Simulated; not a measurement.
# RbBa3 (Fm-3m): charge-density difference against the sublattices from a Python script

The task is a charge-density difference against the sublattices, for RbBa3 (Fm-3m).

All numbers are computed with an electronic-structure code, driven from Python. Level of theory: DFT PBEsol, plane waves, PAW.

### Step 1. The structure

The structure is cubic, space group Fm-3m (No. 225). The conventional cell has a = 10.362 Å, b = 10.362 Å, c = 10.362 Å, α = 90.00°, β = 90.00°, γ = 90.00°. Around Rb (site symmetry m-3m) lie 8 Ba at 4.49 Å. Around Ba (site symmetry -43m) lie 4 Rb at 4.49 Å and 4 Ba at 4.49 Å. Around Ba (site symmetry m-3m) lie 8 Ba at 4.49 Å.

The script holds or builds the structure itself.

### Step 2. The script

rbba3_drho.py reads:

```python
"""Density difference of RbBa3 against its sublattices."""

import logging
import sys

import dft as az
import numpy as np

logging.basicConfig(stream=sys.stdout, format="%(levelname)s %(message)s")
logger = logging.getLogger("dft_job")
logger.setLevel(logging.INFO)

vectors0 = np.array([
    [0.0, 5.181155, 5.181155],
    [5.181155, 0.0, 5.181155],
    [5.181155, 5.181155, 0.0],
])
sites = [
    ("Rb", (0.0, 0.0, 0.0)),
    ("Ba", (0.25, 0.25, 0.25)),
    ("Ba", (0.75, 0.75, 0.75)),
    ("Ba", (0.5, 0.5, 0.5)),
]


def build(cell):
    crystal = az.Crystal(lattice=az.Lattice.of(cell))
    for symbol, position in sites:
        crystal = crystal.atom(symbol, position)
    return crystal


def main() -> None:
    # one cutoff and one grid for all runs, so that the fields can be subtracted
    def solve(crystal):
        return (
            crystal.calculation()
            .functional("PBEsol")
            .occupations("cold", width=0.1)
            .basis(460, grid_basis="typed")
            .kpoints(4, 4, 4)
            .density()
            .run(threads=1)
        )


    whole = solve(build(vectors0))
    difference = whole.density().channels[0].density_e_per_ang3.copy()
    binding = whole.report["free_energy_ev"]
    for element in ["Rb", "Ba"]:
        part = az.Crystal(lattice=az.Lattice.of(vectors0))
        for symbol, position in sites:
            if symbol == element:
                part = part.atom(symbol, position)
        alone = solve(part)
        difference -= alone.density().channels[0].density_e_per_ang3
        binding -= alone.report["free_energy_ev"]
        logger.info(f"{element} sublattice: {alone.report['n_electrons']:g} electrons, {alone.report['n_iterations']} iterations")

    voxel = abs(np.linalg.det(vectors0)) / difference.size
    logger.info(f"energy of the crystal less its unpolarised sublattices: {binding / len(sites):.4f} eV/atom")
    logger.info(f"net charge of the difference {difference.sum() * voxel:.5f} e, charge rearranged {0.5 * np.abs(difference).sum() * voxel:.3f} e")
    logger.info(f"extremes {difference.min():.4f} and {difference.max():.4f} e/A^3")
    for (symbol, position) in sites:
        index = tuple(int(round(p * n)) % n for p, n in zip(position, difference.shape))
        logger.info(f"  change of the pseudo-density at the grid point nearest {symbol}: {difference[index]:+.4f} e/A^3")


if __name__ == "__main__":
    main()
```

### Step 3. What the engine is handed

The package turns the script's settings into the engine's input (first run):

```yaml
crystal:
  lattice:
    - [0.0, 5.181155, 5.181155]
    - [5.181155, 0.0, 5.181155]
    - [5.181155, 5.181155, 0.0]
  atoms:
    - { symbol: Rb, position: [0.0, 0.0, 0.0] }
    - { symbol: Ba, position: [0.25, 0.25, 0.25] }
    - { symbol: Ba, position: [0.75, 0.75, 0.75] }
    - { symbol: Ba, position: [0.5, 0.5, 0.5] }
basis:
  ecutwfc: 460.0
  fft_grid_basis: typed
kpoints:
  mp_grid:
    grid: [4, 4, 4]
hamiltonian:
  xc: pbesol
scf:
  occupations:
    method: cold
    width: 0.1
output:
  write_density: true
```

### Step 4. Running it

Launch:

```console
python rbba3_drho.py
```

The program printed:

```text
INFO Rb sublattice: 9 electrons, 6 iterations
INFO Ba sublattice: 30 electrons, 6 iterations
INFO energy of the crystal less its unpolarised sublattices: -0.4122 eV/atom
INFO net charge of the difference -0.00000 e, charge rearranged 0.270 e
INFO extremes -0.0076 and 0.0071 e/A^3
INFO   change of the pseudo-density at the grid point nearest Rb: +0.0071 e/A^3
INFO   change of the pseudo-density at the grid point nearest Ba: -0.0022 e/A^3
INFO   change of the pseudo-density at the grid point nearest Ba: -0.0022 e/A^3
INFO   change of the pseudo-density at the grid point nearest Ba: -0.0022 e/A^3
```

Run time: 8.2 s. Hardware: 1 thread of Arm Neoverse V2, shared host; peak memory 0.52 GiB.

### Step 5. What changed from run to run

The engine's inputs for the other runs:

Run 2, against run 1:

```diff
@@ -8,3 +7,0 @@
-    - { symbol: Ba, position: [0.25, 0.25, 0.25] }
-    - { symbol: Ba, position: [0.75, 0.75, 0.75] }
-    - { symbol: Ba, position: [0.5, 0.5, 0.5] }
```

Run 3, against run 1:

```diff
@@ -7 +6,0 @@
-    - { symbol: Rb, position: [0.0, 0.0, 0.0] }
```

### Step 6. What the script built

Run 3 starts from these 3 atoms:

```xyz
3
Lattice="0.000 5.181 5.181 5.181 0.000 5.181 5.181 5.181 0.000" Properties=species:S:1:pos:R:3 pbc="T T T"
Ba    2.591    2.591    2.591
Ba    7.772    7.772    7.772
Ba    5.181    5.181    5.181
```

### Step 7. The engine's runs

One row for each of the 3 runs:

```tsv
run	system	energy (eV/atom)	volume (Å³/atom)	SCF cycles	CPU time (s)
1	RbBa3 (4 atoms)	-5201.0484	69.54	6	3
2	Rb (1 atom)	-3216.4272	278.17	6	1.1
3	Ba (3 atoms)	-5862.0392	92.72	6	2.7
```

Energies are free energies F = E - TS of the smeared occupations. Totals carry meaning only in balanced differences at one level of theory.

### Step 8. What came out

```
                    quantity            value
crystal less its sublattices  -0.4122 eV/atom
               runs compared                3
```

In words: All 3 runs converged. What to keep in mind:
- For a metal this k-point mesh is coarse: on a finer one energies can move by several to tens of meV an atom and pressures by half a GPa or more, differences at one mesh by less.
- The fields are valence quantities on the plane-wave grid; their values near the nuclei depend on the potentials.
- This cell is a computed structure, which may not be the phase found in nature.
- Charge moved counts every rearrangement, bonding and polarisation too, and is no transfer between atoms; the bare sublattices are artificial references.
